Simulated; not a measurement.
# C2H7BClGa: single points with varied inputs

How do the results and run time of C2H7BClGa respond when the settings are drawn wide?

Computed with an electronic-structure code, Gaussian basis. Level: the settings change from run to run.

## (1) The molecule

The structure was relaxed beforehand with PBE0-D4 in a triple-zeta def2 set.

SMILES `[BH2][GaH][CH2]CCl`, 12 atoms, charge 0, spin multiplicity 1.

Atoms are counted from 1 here; the program's logs count them from 0.

Bond lengths: B1–Ga2 2.074 Å, B1–H6 1.200 Å, B1–H7 1.198 Å, Ga2–C3 2.016 Å, Ga2–H8 1.577 Å, C3–C4 1.505 Å, C3–H9 1.093 Å, C3–H10 1.091 Å, C4–Cl5 1.827 Å, C4–H11 1.090 Å, C4–H12 1.089 Å. Angles: Ga2–B1–H6 121.5°, Ga2–B1–H7 122.9°, H6–B1–H7 115.5°, B1–Ga2–C3 121.5°, B1–Ga2–H8 122.5°, C3–Ga2–H8 115.6°, Ga2–C3–C4 104.3°, Ga2–C3–H9 113.6°, Ga2–C3–H10 109.4°, C4–C3–H9 110.1°, C4–C3–H10 111.0°, H9–C3–H10 108.4°, C3–C4–Cl5 108.9°, C3–C4–H11 115.7°, C3–C4–H12 112.8°, Cl5–C4–H11 104.7°, Cl5–C4–H12 104.5°, H11–C4–H12 109.3°.

## (2) SPW92/cc-pVTZ-DK

The input, in.yaml:

```yaml
crystal:
  periodic: [false, false, false]
  atoms:
    - {symbol: B, position_ang: [-1.990803, 1.379009, 0.012530]}
    - {symbol: Ga, position_ang: [-0.019350, 1.072126, -0.553386]}
    - {symbol: C, position_ang: [1.200059, -0.145524, 0.492241]}
    - {symbol: C, position_ang: [0.693407, -1.530252, 0.189221]}
    - {symbol: Cl, position_ang: [0.015124, -1.555461, -1.507468]}
    - {symbol: H, position_ang: [-2.292723, 2.236197, 0.796341]}
    - {symbol: H, position_ang: [-2.899999, 0.724847, -0.413323]}
    - {symbol: H, position_ang: [0.667004, 1.890073, -1.713766]}
    - {symbol: H, position_ang: [1.179532, 0.033977, 1.569939]}
    - {symbol: H, position_ang: [2.225438, -0.019294, 0.141273]}
    - {symbol: H, position_ang: [1.443529, -2.320662, 0.198990]}
    - {symbol: H, position_ang: [-0.144218, -1.820335, 0.821509]}
basis:
  gaussian: {orbitals: cc-pVTZ-DK}
hamiltonian: {xc: {name: SPW92}}
```

The run is started by

```bash
dft run in.yaml --threads 4 --pin off --events-out ev --progress --plain --max-ram 10444MiB
```

The log of the run:

```text
Functional definition: SPW92
  name "SPW92"
  cite "Dirac, Proc. Camb. Phil. Soc. 26, 376 (1930) doi:10.1017/S0305004100016108"
  cite "Slater, Phys. Rev. 81, 385 (1951) doi:10.1103/PhysRev.81.385"
  cite "Perdew & Wang, Phys. Rev. B 45, 13244 (1992) doi:10.1103/PhysRevB.45.13244"
  exchange = slater_x
  correlation = pw_c
1611 factors; their error is unknown
mean field evaluation 1: about -68151.6723 eV, gradient 8.3e1 eV
mean field evaluation 2: about -68092.3865 eV, gradient 1.6e2 eV
mean field evaluation 4: about -68166.1421 eV, gradient 1.9e1 eV
mean field evaluation 8: about -68167.0977 eV, gradient 1.8e-1 eV
mean field evaluation 16: about -68167.0623 eV, gradient 4.8e-4 eV
mean field -68167.06233275 eV, -2505.0933354344 hartree, gradient 4.6e-5 eV, S^2 0.000000; 0 other end points of the search recorded, 0 dependent functions left out
reference -68167.06237899 eV, -2505.0933371336 hartree; 36, 36 occupied and 229, 229 virtual orbitals, 1611 factors
Total energy: -68167.06237899 eV, -2505.0933371336 hartree
Relativity: scalar
```

Run time: 1.8 s. Hardware: 4 threads of Arm Neoverse V2, shared host.

## (3) MP2/6-31G

Options: coordinates scaled by 0.92, density fitting with cc-pVTZ-jkfit, a point charge of 2.00 e beside it, high accuracy.

The input, in.yaml:

```yaml
crystal:
  periodic: [false, false, false]
  atoms:
    - {symbol: B, position_ang: [-1.831539, 1.268689, 0.011527]}
    - {symbol: Ga, position_ang: [-0.017802, 0.986356, -0.509115]}
    - {symbol: C, position_ang: [1.104054, -0.133882, 0.452862]}
    - {symbol: C, position_ang: [0.637934, -1.407832, 0.174083]}
    - {symbol: Cl, position_ang: [0.013914, -1.431024, -1.386871]}
    - {symbol: H, position_ang: [-2.109305, 2.057301, 0.732634]}
    - {symbol: H, position_ang: [-2.667999, 0.666859, -0.380257]}
    - {symbol: H, position_ang: [0.613644, 1.738867, -1.576665]}
    - {symbol: H, position_ang: [1.085169, 0.031259, 1.444344]}
    - {symbol: H, position_ang: [2.047403, -0.017750, 0.129971]}
    - {symbol: H, position_ang: [1.328047, -2.135009, 0.183071]}
    - {symbol: H, position_ang: [-0.132681, -1.674708, 0.755789]}
basis:
  gaussian: {orbitals: 6-31G, fitting: {mean_field: cc-pVTZ-jkfit}, point_charges: [{charge: 2.00, position_ang: [5.361, -0.594, -0.274]}]}
hamiltonian: {xc: {name: HF}}
correlation: {method: mp2}
accuracy: high
```

The command is unchanged.

The log of the run:

```text
Functional definition: HF
  name "HF"
  cite "Fock, Z. Phys. 61, 126 (1930) doi:10.1007/BF01340294"
  parent pbe
  exchange = exact_x
  correlation = 0
775 factors; integrals over basis functions are off by at most 2.4e-2 eV
mean field evaluation 1: about -67664.3462 eV, gradient 2.7e1 eV
mean field evaluation 2: about -67666.1988 eV, gradient 1.0e1 eV
mean field evaluation 4: about -67666.4650 eV, gradient 6.4e-1 eV
mean field -67666.46622865 eV, -2486.6967679246 hartree, gradient 2.7e-8 eV, S^2 0.000000; 0 other end points of the search recorded, 0 dependent functions left out
17 core orbitals not correlated: weight in the atoms' cores, before any rotation towards them, 1.000 or more for the frozen orbitals, at most 0.000 for the correlated occupied ones
reference -67666.46622865 eV, -2486.6967679246 hartree; 19, 19 occupied and 47, 47 virtual orbitals, 775 factors
second order -12.99786221 eV of doubles, -0.00000000 eV of singles
Total energy: -67679.46409086 eV, -2487.1744305507 hartree
```

Wall time 0.4 s (4 threads of Arm Neoverse V2, shared host).

## (4) B2PLYP/cc-pVDZ

The input, in.yaml:

```yaml
crystal:
  periodic: [false, false, false]
  atoms:
    - {symbol: B, position_ang: [-1.990803, 1.379009, 0.012530]}
    - {symbol: Ga, position_ang: [-0.019350, 1.072126, -0.553386]}
    - {symbol: C, position_ang: [1.200059, -0.145524, 0.492241]}
    - {symbol: C, position_ang: [0.693407, -1.530252, 0.189221]}
    - {symbol: Cl, position_ang: [0.015124, -1.555461, -1.507468]}
    - {symbol: H, position_ang: [-2.292723, 2.236197, 0.796341]}
    - {symbol: H, position_ang: [-2.899999, 0.724847, -0.413323]}
    - {symbol: H, position_ang: [0.667004, 1.890073, -1.713766]}
    - {symbol: H, position_ang: [1.179532, 0.033977, 1.569939]}
    - {symbol: H, position_ang: [2.225438, -0.019294, 0.141273]}
    - {symbol: H, position_ang: [1.443529, -2.320662, 0.198990]}
    - {symbol: H, position_ang: [-0.144218, -1.820335, 0.821509]}
basis:
  gaussian: {orbitals: cc-pVDZ}
hamiltonian: {xc: {name: B2PLYP}}
output: {forces: true}
```

Same command.

The log of the run (excerpt; [...] marks lines left out):

```text
Functional definition: B2PLYP
  name "B2PLYP"
  cite "Grimme, J. Chem. Phys. 124, 034108 (2006) doi:10.1063/1.2148954"
  cite "Becke, Phys. Rev. A 38, 3098 (1988) doi:10.1103/PhysRevA.38.3098"
  cite "Lee, Yang & Parr, Phys. Rev. B 37, 785 (1988) doi:10.1103/PhysRevB.37.785"
[...]
1211 factors; integrals over basis functions are off by at most 1.3e-3 eV
[...]
mean field -67738.89524346 eV, -2489.3584851248 hartree, gradient 9.5e-6 eV, S^2 0.000000; 0 other end points of the search recorded, 0 dependent functions left out
17 core orbitals not correlated: weight in the atoms' cores, before any rotation towards them, 1.000 or more for the frozen orbitals, at most 0.000 for the correlated occupied ones
reference -67738.89542942 eV, -2489.3584919588 hartree; 19, 19 occupied and 86, 86 virtual orbitals, 1211 factors
second order -19.89998389 eV of doubles, -0.00000000 eV of singles
[...]
Atom 2 at     1.200059    -0.145524     0.492241 Å, force    -0.064326     0.184969    -0.040958 eV/Å
Atom 3 at     0.693407    -1.530252     0.189221 Å, force     0.096926    -0.077522     0.159978 eV/Å
Atom 4 at     0.015124    -1.555461    -1.507468 Å, force    -0.171145    -0.136849    -0.499535 eV/Å
Atom 5 at    -2.292723     2.236197     0.796341 Å, force    -0.053758     0.154442     0.142850 eV/Å
Atom 6 at    -2.899999     0.724847    -0.413323 Å, force    -0.168425    -0.121883    -0.075137 eV/Å
Atom 7 at     0.667004     1.890073    -1.713766 Å, force     0.006628     0.017474    -0.018462 eV/Å
Atom 8 at     1.179532     0.033977     1.569939 Å, force     0.007538     0.037413     0.320099 eV/Å
Atom 9 at     2.225438    -0.019294     0.141273 Å, force     0.308481     0.024535    -0.095439 eV/Å
Atom 10 at     1.443529    -2.320662     0.198990 Å, force     0.204466    -0.234612     0.026453 eV/Å
Atom 11 at    -0.144218    -1.820335     0.821509 Å, force    -0.230117    -0.097080     0.195685 eV/Å
Dipole moment:     0.140669    -0.185036     0.383895 e Å
```

Run time: 6.5 s. Hardware: 4 threads of Arm Neoverse V2, shared host.

Largest force 0.545 eV/Å, dipole 2.16 D.

## (5) CAM-B3LYP/aug-cc-pVDZ

Options: D4 dispersion.

Edit in.yaml of step 4 so:

```diff
@@ -16,4 +16,3 @@
 basis:
-  gaussian: {orbitals: cc-pVDZ}
-hamiltonian: {xc: {name: B2PLYP}}
-output: {forces: true}
+  gaussian: {orbitals: aug-cc-pVDZ}
+hamiltonian: {xc: {name: CAM-B3LYP}, dispersion: d4}
```

Launched as before.

The log of the run (excerpt; [...] marks lines left out):

```text
Functional definition: CAM-B3LYP
  name "CAM-B3LYP"
  cite "Yanai, Tew & Handy, Chem. Phys. Lett. 393, 51 (2004) doi:10.1016/j.cplett.2004.06.011"
  cite "Iikura, Tsuneda, Yanai & Hirao, J. Chem. Phys. 115, 3540 (2001) doi:10.1063/1.1383587"
  cite "Becke, Phys. Rev. A 38, 3098 (1988) doi:10.1103/PhysRevA.38.3098"
  cite "Lee, Yang & Parr, Phys. Rev. B 37, 785 (1988) doi:10.1103/PhysRevB.37.785"
  cite "Vosko, Wilk & Nusair, Can. J. Phys. 58, 1200 (1980) doi:10.1139/p80-159"
[...]
  # Exact exchange under (alpha + beta erf(omega r))/r, Becke's under what is left of 1/r.
[...]
1960 factors; their error is unknown
877 factors; integrals over basis functions are off by at most 9.2e-6 eV
[...]
mean field -67764.91466534 eV, -2490.3146812425 hartree, gradient 1.0e-5 eV, S^2 0.000000; 0 other end points of the search recorded, 0 dependent functions left out
reference -67764.91485501 eV, -2490.3146882126 hartree; 36, 36 occupied and 159, 159 virtual orbitals, 1960 factors
Total energy: -67765.17141109 eV, -2490.3241164747 hartree
```

It took 5.5 s on 4 threads of Arm Neoverse V2, shared host; peak memory 0.77 GiB.

## (6) wB97X/x2c-TZVPPall

This run has coordinates scaled by 1.12.

The input, in.yaml:

```yaml
crystal:
  periodic: [false, false, false]
  atoms:
    - {symbol: B, position_ang: [-2.229699, 1.544490, 0.014033]}
    - {symbol: Ga, position_ang: [-0.021672, 1.200782, -0.619792]}
    - {symbol: C, position_ang: [1.344066, -0.162987, 0.551310]}
    - {symbol: C, position_ang: [0.776616, -1.713882, 0.211928]}
    - {symbol: Cl, position_ang: [0.016938, -1.742116, -1.688365]}
    - {symbol: H, position_ang: [-2.567849, 2.504540, 0.891902]}
    - {symbol: H, position_ang: [-3.247999, 0.811828, -0.462922]}
    - {symbol: H, position_ang: [0.747045, 2.116882, -1.919418]}
    - {symbol: H, position_ang: [1.321076, 0.038054, 1.758332]}
    - {symbol: H, position_ang: [2.492491, -0.021609, 0.158226]}
    - {symbol: H, position_ang: [1.616753, -2.599142, 0.222869]}
    - {symbol: H, position_ang: [-0.161525, -2.038775, 0.920090]}
basis:
  gaussian: {orbitals: x2c-TZVPPall}
hamiltonian: {xc: {name: wB97X}}
output: {forces: true}
```

The command is unchanged.

The log of the run (excerpt; [...] marks lines left out):

```text
Functional definition: wB97X
  name "wB97X"
  cite "Chai & Head-Gordon, J. Chem. Phys. 128, 084106 (2008) doi:10.1063/1.2834918"
  cite "Becke, J. Chem. Phys. 107, 8554 (1997) doi:10.1063/1.475007"
[...]
  # The coefficients of nought are those of the uniform gas.
[...]
      + exact_x_lr(omega)
[...]
      + integral(e_c_pw_opposite_spin*poly(b97_u_opposite, 1, cos1, cos2, cos3, cos4))
1640 factors; their error is unknown
392 factors; integrals over basis functions are off by at most 1.3e-5 eV
[...]
mean field -68320.49051618 eV, -2510.7317171780 hartree, gradient 8.2e-5 eV, S^2 0.000000; 0 other end points of the search recorded, 0 dependent functions left out
[...]
reference -68320.49047179 eV, -2510.7317155465 hartree; 36, 36 occupied and 245, 245 virtual orbitals, 1640 factors
Total energy: -68320.49047179 eV, -2510.7317155465 hartree
Relativity: scalar
[...]
Atom 2 at     1.344066    -0.162987     0.551310 Å, force     0.289882    -0.783703    -0.067224 eV/Å
Atom 3 at     0.776616    -1.713882     0.211928 Å, force     0.216398    -0.093792     0.797875 eV/Å
Atom 4 at     0.016938    -1.742116    -1.688365 Å, force     1.021282     0.281211     2.650606 eV/Å
Atom 5 at    -2.567849     2.504540     0.891902 Å, force     0.696411    -1.764293    -1.630652 eV/Å
Atom 6 at    -3.247999     0.811828    -0.462922 Å, force     1.957318     1.340848     0.850439 eV/Å
Atom 7 at     0.747045     2.116882    -1.919418 Å, force    -0.861478    -1.067822     1.474957 eV/Å
Atom 8 at     1.321076     0.038054     1.758332 Å, force    -0.026187    -0.695202    -3.138725 eV/Å
Atom 9 at     2.492491    -0.021609     0.158226 Å, force    -3.039992    -0.521316     1.000904 eV/Å
Atom 10 at     1.616753    -2.599142     0.222869 Å, force    -2.278251     2.433180    -0.267661 eV/Å
Atom 11 at    -0.161525    -2.038775     0.920090 Å, force     2.419374     0.949582    -2.085369 eV/Å
Dipole moment:     0.094793    -0.047861     0.502129 e Å
```

It took 14 s on 4 threads of Arm Neoverse V2, shared host; peak memory 1.2 GiB.

Largest force 3.344 eV/Å, dipole 2.47 D.

(Part 1 of 2 ends here.)
